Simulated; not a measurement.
# CoCH₂+ (singlet): density functionals in def2-TZVPP, part 2 of 2

Gaussian basis; def2-TZVPP, all electrons in the functionals, frozen cores in the correlation of double hybrids and RPA. Earlier steps stand in the parts before.

## Step 6: CAM-B3LYP (unrestricted)

in.yaml reads:

```yaml
crystal:
  periodic: [false, false, false]
  atoms:
    - {symbol: Co, position_ang: [0.000000, 0.000000, 0.340324]}
    - {symbol: C, position_ang: [0.000000, 0.000000, -1.347783]}
    - {symbol: H, position_ang: [0.000000, -0.935754, -1.919035]}
    - {symbol: H, position_ang: [0.000000, 0.935754, -1.919035]}
basis:
  gaussian: {orbitals: def2-TZVPP}
total_charge: 1
magnetization: {spin_polarized: true, initial_magnetization: 0}
hamiltonian: {xc: {name: CAM-B3LYP}}
```

On the command line:

```bash
dft run in.yaml --threads 2 --pin off --events-out ev --progress --plain --max-ram 24576MiB --backend cuda --devices 0, --max-vram 18GiB
```

The log of the run:

```text
Functional definition: CAM-B3LYP
  name "CAM-B3LYP"
  cite "Yanai, Tew & Handy, Chem. Phys. Lett. 393, 51 (2004) doi:10.1016/j.cplett.2004.06.011"
  cite "Iikura, Tsuneda, Yanai & Hirao, J. Chem. Phys. 115, 3540 (2001) doi:10.1063/1.1383587"
  cite "Becke, Phys. Rev. A 38, 3098 (1988) doi:10.1103/PhysRevA.38.3098"
  cite "Lee, Yang & Parr, Phys. Rev. B 37, 785 (1988) doi:10.1103/PhysRevB.37.785"
  cite "Vosko, Wilk & Nusair, Can. J. Phys. 58, 1200 (1980) doi:10.1139/p80-159"
  parameter alpha = 0.19
  parameter beta = 0.46
  parameter omega = 0.33/bohr
  parameter ac = 0.81
  # Exact exchange under (alpha + beta erf(omega r))/r, Becke's under what is left of 1/r.
  exchange = (1 - alpha - beta)*b88_x + beta*b88_x_sr(omega) + alpha*exact_x + beta*exact_x_lr(omega)
  correlation = (1 - ac)*vwn5_c + ac*lyp_c
839 factors; their error is unknown
144 factors; integrals over basis functions are off by at most 1.1e-4 eV
mean field evaluation 1: about -38625.1825 eV, gradient 1.8e2 eV
mean field evaluation 2: about -37922.5041 eV, gradient 3.8e2 eV
mean field evaluation 4: about -38647.8424 eV, gradient 1.1e2 eV
mean field evaluation 8: about -38686.8728 eV, gradient 9.3e-1 eV
mean field evaluation 16: about -38687.0002 eV, gradient 6.5e-2 eV
mean field evaluation 32: about -38687.0800 eV, gradient 1.2e0 eV
mean field evaluation 64: about -38687.7721 eV, gradient 5.5e0 eV
mean field evaluation 96: about -38687.9212 eV, gradient 9.3e-2 eV
mean field evaluation 128: about -38576.2469 eV, gradient 1.5e2 eV
mean field evaluation 160: about -38687.9214 eV, gradient 1.3e-5 eV
mean field evaluation 192: about -38585.8461 eV, gradient 2.2e2 eV
mean field evaluation 224: about -38687.9214 eV, gradient 4.1e-6 eV
mean field evaluation 256: about -38687.9214 eV, gradient 2.3e-5 eV
mean field evaluation 288: about -38685.8374 eV, gradient 4.2e-2 eV
mean field evaluation 320: about -38687.9794 eV, gradient 1.4e-1 eV
mean field -38687.98480347 eV, -1421.7572178696 hartree, gradient 4.3e-6 eV, S^2 1.222634; 19 other end points of the search recorded, 0 dependent functions left out
reference -38687.98490305 eV, -1421.7572215289 hartree; 17, 17 occupied and 106, 106 virtual orbitals, 839 factors
Total energy: -38687.98490305 eV, -1421.7572215289 hartree
```

Run time: 25 s. Hardware: 1 × H100 (card shared with other runs) with 2 threads of AMD EPYC 7R13, shared host; peak host memory 0.81 GiB.

From the report: ⟨S²⟩ of the determinant 1.223 (pure singlet: 0.00). The determinant of CAM-B3LYP (⟨S²⟩ 1.22) is far from a pure spin state, so its energy mixes those of several spin states; that is harmless only where they are near-degenerate.

## Step 7: wB97M-V (unrestricted)

in.yaml: that of step 6 with these lines changed.

```diff
@@ -11,2 +11,3 @@
 magnetization: {spin_polarized: true, initial_magnetization: 0}
-hamiltonian: {xc: {name: CAM-B3LYP}}
+hamiltonian: {xc: {name: wB97M-V}}
+output: {orbitals: {seedname: orbitals}}
```

Launched as before.

The log of the run:

```text
Functional definition: wB97M-V
  name "wB97M-V"
  cite "Mardirossian & Head-Gordon, J. Chem. Phys. 144, 214110 (2016) doi:10.1063/1.4952647"
  cite "Becke, J. Chem. Phys. 107, 8554 (1997) doi:10.1063/1.475007"
  cite "Vydrov & Van Voorhis, J. Chem. Phys. 133, 244103 (2010) doi:10.1063/1.3521275"
  # Of w^i u^j: cxij and so on, Table III.
  parameter omega = 0.3/bohr
  parameter cx = 0.15
  parameter cx01 = 1.007
  parameter cx10 = 0.259
  parameter css00 = 0.443
  parameter css04 = -1.437
  parameter css10 = -4.535
  parameter css20 = -3.390
  parameter css43 = 4.278
  parameter cos00 = 1.000
  parameter cos10 = 1.358
  parameter cos20 = 2.924
  parameter cos21 = -8.812
  parameter cos60 = -1.390
  parameter cos61 = 9.142
  parameter b = 6.0
  parameter c = 0.01
  gx(w, u) = 1 - cx + cx01*u + cx10*w
  gss(w, u) = css00 + css04*u^4 + css10*w + css20*w^2 + css43*w^4*u^3
  gos(w, u) = cos00 + cos10*w + (cos20 + cos21*u)*w^2 + (cos60 + cos61*u)*w^6
  exchange = spin_sum(e_x_unif_sr(omega)*gx(b97_w, b97_u_x)) + cx*exact_x_sr(omega) + exact_x_lr(omega)
  correlation = spin_sum(e_c_pw_mod_same_spin*gss(b97_w, b97_u_same))
      + integral(e_c_pw_mod_opposite_spin*gos(b97_w_opposite, b97_u_opposite)) + vv10(b, c)
839 factors; their error is unknown
144 factors; integrals over basis functions are off by at most 4.5e-5 eV
mean field evaluation 1: about -38619.9895 eV, gradient 1.8e2 eV
mean field evaluation 2: about -37936.8810 eV, gradient 3.8e2 eV
mean field evaluation 4: about -38648.2174 eV, gradient 1.1e2 eV
mean field evaluation 8: about -38682.6426 eV, gradient 1.2e0 eV
mean field evaluation 16: about -38682.7988 eV, gradient 2.4e-1 eV
mean field evaluation 32: about -38682.9308 eV, gradient 1.5e0 eV
mean field evaluation 64: about -38683.4916 eV, gradient 2.1e0 eV
mean field evaluation 96: about -38682.9112 eV, gradient 1.0e1 eV
mean field evaluation 128: about -38683.6403 eV, gradient 1.1e-4 eV
mean field evaluation 160: about -38683.5829 eV, gradient 6.8e-2 eV
mean field evaluation 192: about -38683.4946 eV, gradient 4.5e-1 eV
mean field evaluation 224: about -38683.5876 eV, gradient 7.8e-1 eV
mean field evaluation 256: about -38683.3043 eV, gradient 6.0e0 eV
mean field -38683.64029758 eV, -1421.5975602230 hartree, gradient 6.2e-6 eV, S^2 1.158007; 15 other end points of the search recorded, 0 dependent functions left out
reference -38683.64034346 eV, -1421.5975619089 hartree; 17, 17 occupied and 106, 106 virtual orbitals, 839 factors
Total energy: -38683.64034346 eV, -1421.5975619089 hartree
```

Run time: 26 s. Hardware: 1 × H100 (card shared with other runs) with 2 threads of AMD EPYC 7R13, shared host; peak host memory 0.9 GiB.

From the report: ⟨S²⟩ of the determinant 1.158 (pure singlet: 0.00). The determinant of wB97M-V (⟨S²⟩ 1.16) is far from a pure spin state, so its energy mixes those of several spin states; that is harmless only where they are near-degenerate.

## Step 8: B2PLYP (unrestricted)

in.yaml: that of step 7 with these lines changed.

```diff
@@ -11,3 +11,3 @@
 magnetization: {spin_polarized: true, initial_magnetization: 0}
-hamiltonian: {xc: {name: wB97M-V}}
-output: {orbitals: {seedname: orbitals}}
+hamiltonian: {xc: {name: B2PLYP}}
+correlation: {electrons: outside_noble_gas}
```

The command is unchanged.

The log of the run:

```text
Functional definition: B2PLYP
  name "B2PLYP"
  cite "Grimme, J. Chem. Phys. 124, 034108 (2006) doi:10.1063/1.2148954"
  cite "Becke, Phys. Rev. A 38, 3098 (1988) doi:10.1103/PhysRevA.38.3098"
  cite "Lee, Yang & Parr, Phys. Rev. B 37, 785 (1988) doi:10.1103/PhysRevB.37.785"
  parameter a = 0.53
  parameter c = 0.27
  exchange = (1 - a)*b88_x + a*exact_x
  correlation = (1 - c)*lyp_c + c*(mp2_os + mp2_ss)
798 factors; integrals over basis functions are off by at most 9.6e-4 eV
mean field evaluation 1: about -38614.2003 eV, gradient 1.7e2 eV
mean field evaluation 2: about -38614.2821 eV, gradient 1.7e2 eV
mean field evaluation 4: about -38613.0895 eV, gradient 1.4e2 eV
mean field evaluation 8: about -38671.2958 eV, gradient 2.7e0 eV
mean field evaluation 16: about -38671.5851 eV, gradient 2.9e-1 eV
mean field evaluation 32: about -38671.5943 eV, gradient 5.9e-5 eV
mean field evaluation 64: about -38673.2074 eV, gradient 6.9e-1 eV
mean field evaluation 96: about -38673.2485 eV, gradient 7.9e-1 eV
mean field evaluation 128: about -38672.8452 eV, gradient 7.5e-1 eV
mean field evaluation 160: about -38673.1250 eV, gradient 1.5e-3 eV
mean field evaluation 192: about -38673.1447 eV, gradient 2.3e-3 eV
mean field evaluation 224: about -38671.9474 eV, gradient 3.5e0 eV
mean field evaluation 256: about -38670.2375 eV, gradient 1.1e1 eV
mean field evaluation 288: about -38670.8207 eV, gradient 7.2e-5 eV
mean field evaluation 320: about -38673.2541 eV, gradient 2.7e-1 eV
mean field evaluation 352: about -38673.1250 eV, gradient 2.7e-4 eV
mean field evaluation 384: about -38672.8887 eV, gradient 1.7e0 eV
mean field evaluation 416: about -38673.2606 eV, gradient 6.3e-1 eV
mean field evaluation 448: about -38672.8160 eV, gradient 8.6e-1 eV
mean field evaluation 480: about -38611.7215 eV, gradient 5.9e1 eV
mean field -38673.26213364 eV, -1421.2161697328 hartree, gradient 2.3e-6 eV, S^2 1.617918; 19 other end points of the search recorded, 0 dependent functions left out
10 core orbitals not correlated: weight in the atoms' cores, before any rotation towards them, 0.999 or more for the frozen orbitals, at most 0.000 for the correlated occupied ones
reference -38673.26226340 eV, -1421.2161745013 hartree; 7, 7 occupied and 106, 106 virtual orbitals, 798 factors
second order -16.20783870 eV of doubles, -0.00000000 eV of singles
Total energy: -38677.63837985 eV, -1421.3769938146 hartree
```

Wall time 20 s (1 × H100 (card shared with other runs) with 2 threads of AMD EPYC 7R13, shared host); peak host memory 0.81 GiB.

From the report: ⟨S²⟩ of the determinant 1.618 (pure singlet: 0.00). The determinant of B2PLYP (⟨S²⟩ 1.62) is far from a pure spin state, so its energy mixes those of several spin states; that is harmless only where they are near-degenerate.

## Step 9: PBE0 (restricted)

in.yaml: that of step 8 with these lines changed.

```diff
@@ -10,4 +10,2 @@
 total_charge: 1
-magnetization: {spin_polarized: true, initial_magnetization: 0}
-hamiltonian: {xc: {name: B2PLYP}}
-correlation: {electrons: outside_noble_gas}
+hamiltonian: {xc: {name: PBE0}}
```

Same command.

The log of the run:

```text
Functional definition: PBE0
  name "PBE0"
  cite "Adamo & Barone, J. Chem. Phys. 110, 6158 (1999) doi:10.1063/1.478522"
  cite "Perdew, Burke & Ernzerhof, Phys. Rev. Lett. 77, 3865 (1996) doi:10.1103/PhysRevLett.77.3865"
  parent pbe
  parameter a = 0.25
  parameter kappa = 0.804
  parameter beta = 0.06672455060314922
  exchange = (1 - a)*pbe_x(kappa = kappa, mu = beta*pi^2/3) + a*exact_x
  correlation = pbe_c(beta = beta)
869 factors; their error is unknown
mean field evaluation 1: about -38618.6492 eV, gradient 2.5e2 eV
mean field evaluation 2: about -37915.1387 eV, gradient 5.4e2 eV
mean field evaluation 4: about -38648.4678 eV, gradient 1.4e2 eV
mean field evaluation 8: about -38677.5671 eV, gradient 8.6e-1 eV
mean field evaluation 16: about -38677.7065 eV, gradient 8.9e-2 eV
mean field evaluation 32: about -38677.2750 eV, gradient 4.7e0 eV
mean field -38677.70653376 eV, -1421.3794984245 hartree, gradient 2.0e-5 eV, S^2 0.000000; 4 other end points of the search recorded, 0 dependent functions left out
reference -38677.70655919 eV, -1421.3794993591 hartree; 17, 17 occupied and 106, 106 virtual orbitals, 869 factors
Total energy: -38677.70655919 eV, -1421.3794993591 hartree
```

It took 9 s on 1 × H100 (card shared with other runs) with 2 threads of AMD EPYC 7R13, shared host; peak host memory 0.76 GiB.

## Step 10: RPA-PBE

in.yaml: that of step 9 with these lines changed.

```diff
@@ -10,2 +10,4 @@
 total_charge: 1
-hamiltonian: {xc: {name: PBE0}}
+magnetization: {spin_polarized: true, initial_magnetization: 0}
+hamiltonian: {xc: {name: PBE}}
+correlation: {method: rpa, electrons: outside_noble_gas}
```

Launched as before.

The log of the run:

```text
Functional definition: PBE
  name "PBE"
  cite "Perdew, Burke & Ernzerhof, Phys. Rev. Lett. 77, 3865 (1996) doi:10.1103/PhysRevLett.77.3865"
  parent pbe
  parameter kappa = 0.804
  parameter beta = 0.06672455060314922
  exchange = pbe_x(kappa = kappa, mu = beta*pi^2/3)
  correlation = pbe_c(beta = beta)
798 factors; integrals over basis functions are off by at most 9.6e-4 eV
mean field evaluation 1: about -38619.2392 eV, gradient 1.8e2 eV
mean field evaluation 2: about -38619.2364 eV, gradient 1.8e2 eV
mean field evaluation 4: about -38548.8329 eV, gradient 1.6e2 eV
mean field evaluation 8: about -38676.2931 eV, gradient 2.5e1 eV
mean field evaluation 16: about -38678.4564 eV, gradient 6.5e-2 eV
mean field evaluation 32: about -38679.0884 eV, gradient 4.3e-6 eV
mean field evaluation 64: about -38678.5220 eV, gradient 2.9e-6 eV
mean field evaluation 96: about -38679.0472 eV, gradient 2.6e0 eV
mean field evaluation 128: about -38678.9549 eV, gradient 1.9e-1 eV
mean field evaluation 160: about -38679.0791 eV, gradient 6.9e-1 eV
mean field evaluation 192: about -38679.0841 eV, gradient 9.0e-2 eV
mean field evaluation 224: about -38679.0884 eV, gradient 1.5e-3 eV
mean field evaluation 256: about -38678.0633 eV, gradient 1.4e0 eV
mean field evaluation 288: about -38679.0872 eV, gradient 1.1e-1 eV
mean field -38679.08842124 eV, -1421.4302818530 hartree, gradient 1.0e-9 eV, S^2 0.940490; 12 other end points of the search recorded, 0 dependent functions left out
10 core orbitals not correlated: weight in the atoms' cores, before any rotation towards them, 1.000 or more for the frozen orbitals, at most 0.000 for the correlated occupied ones
reference -38637.40953931 eV, -1419.8986111929 hartree; 7, 7 occupied and 106, 106 virtual orbitals, 798 factors
Total energy: -38660.24372790 eV, -1420.7377521460 hartree
```

It took 32 s on 1 × H100 (card shared with other runs) with 2 threads of AMD EPYC 7R13, shared host; peak host memory 0.9 GiB.

From the report: ⟨S²⟩ of the determinant 0.940 (pure singlet: 0.00). The determinant of RPA-PBE (⟨S²⟩ 0.94) is far from a pure spin state, so its energy mixes those of several spin states; that is harmless only where they are near-degenerate.

## Step 11: Side by side

```csv
functional,energy (eV),⟨S²⟩,time
PBE,-38679.0885,0.940,17 s
r2SCAN,-38685.6501,1.265,25 s
PBE0,-38678.7795,1.298,16 s
B3LYP,-38687.7363,1.152,22 s
CAM-B3LYP,-38687.9849,1.223,25 s
wB97M-V,-38683.6403,1.158,26 s
B2PLYP,-38677.6384,1.618,20 s
RKS PBE0,-38677.7066,0.000,9 s
RPA-PBE,-38660.2437,0.940,32 s
```

Orbital levels of the runs that wrote orbitals: PBE HOMO -12.17, LUMO -11.42 eV; PBE0 HOMO -13.99, LUMO -9.78 eV; wB97M-V HOMO -16.07, LUMO -7.41 eV.

## Step 12: Summary of results

This closing draws on all 2 parts.

| quantity | value |
| --- | --- |
| spread of total energies | 27.7 eV |
| quickest, slowest | RKS PBE0 9 s, RPA-PBE 32 s |

**Reading.** Total energies of different functionals can't be ranked; only differences within one functional count.
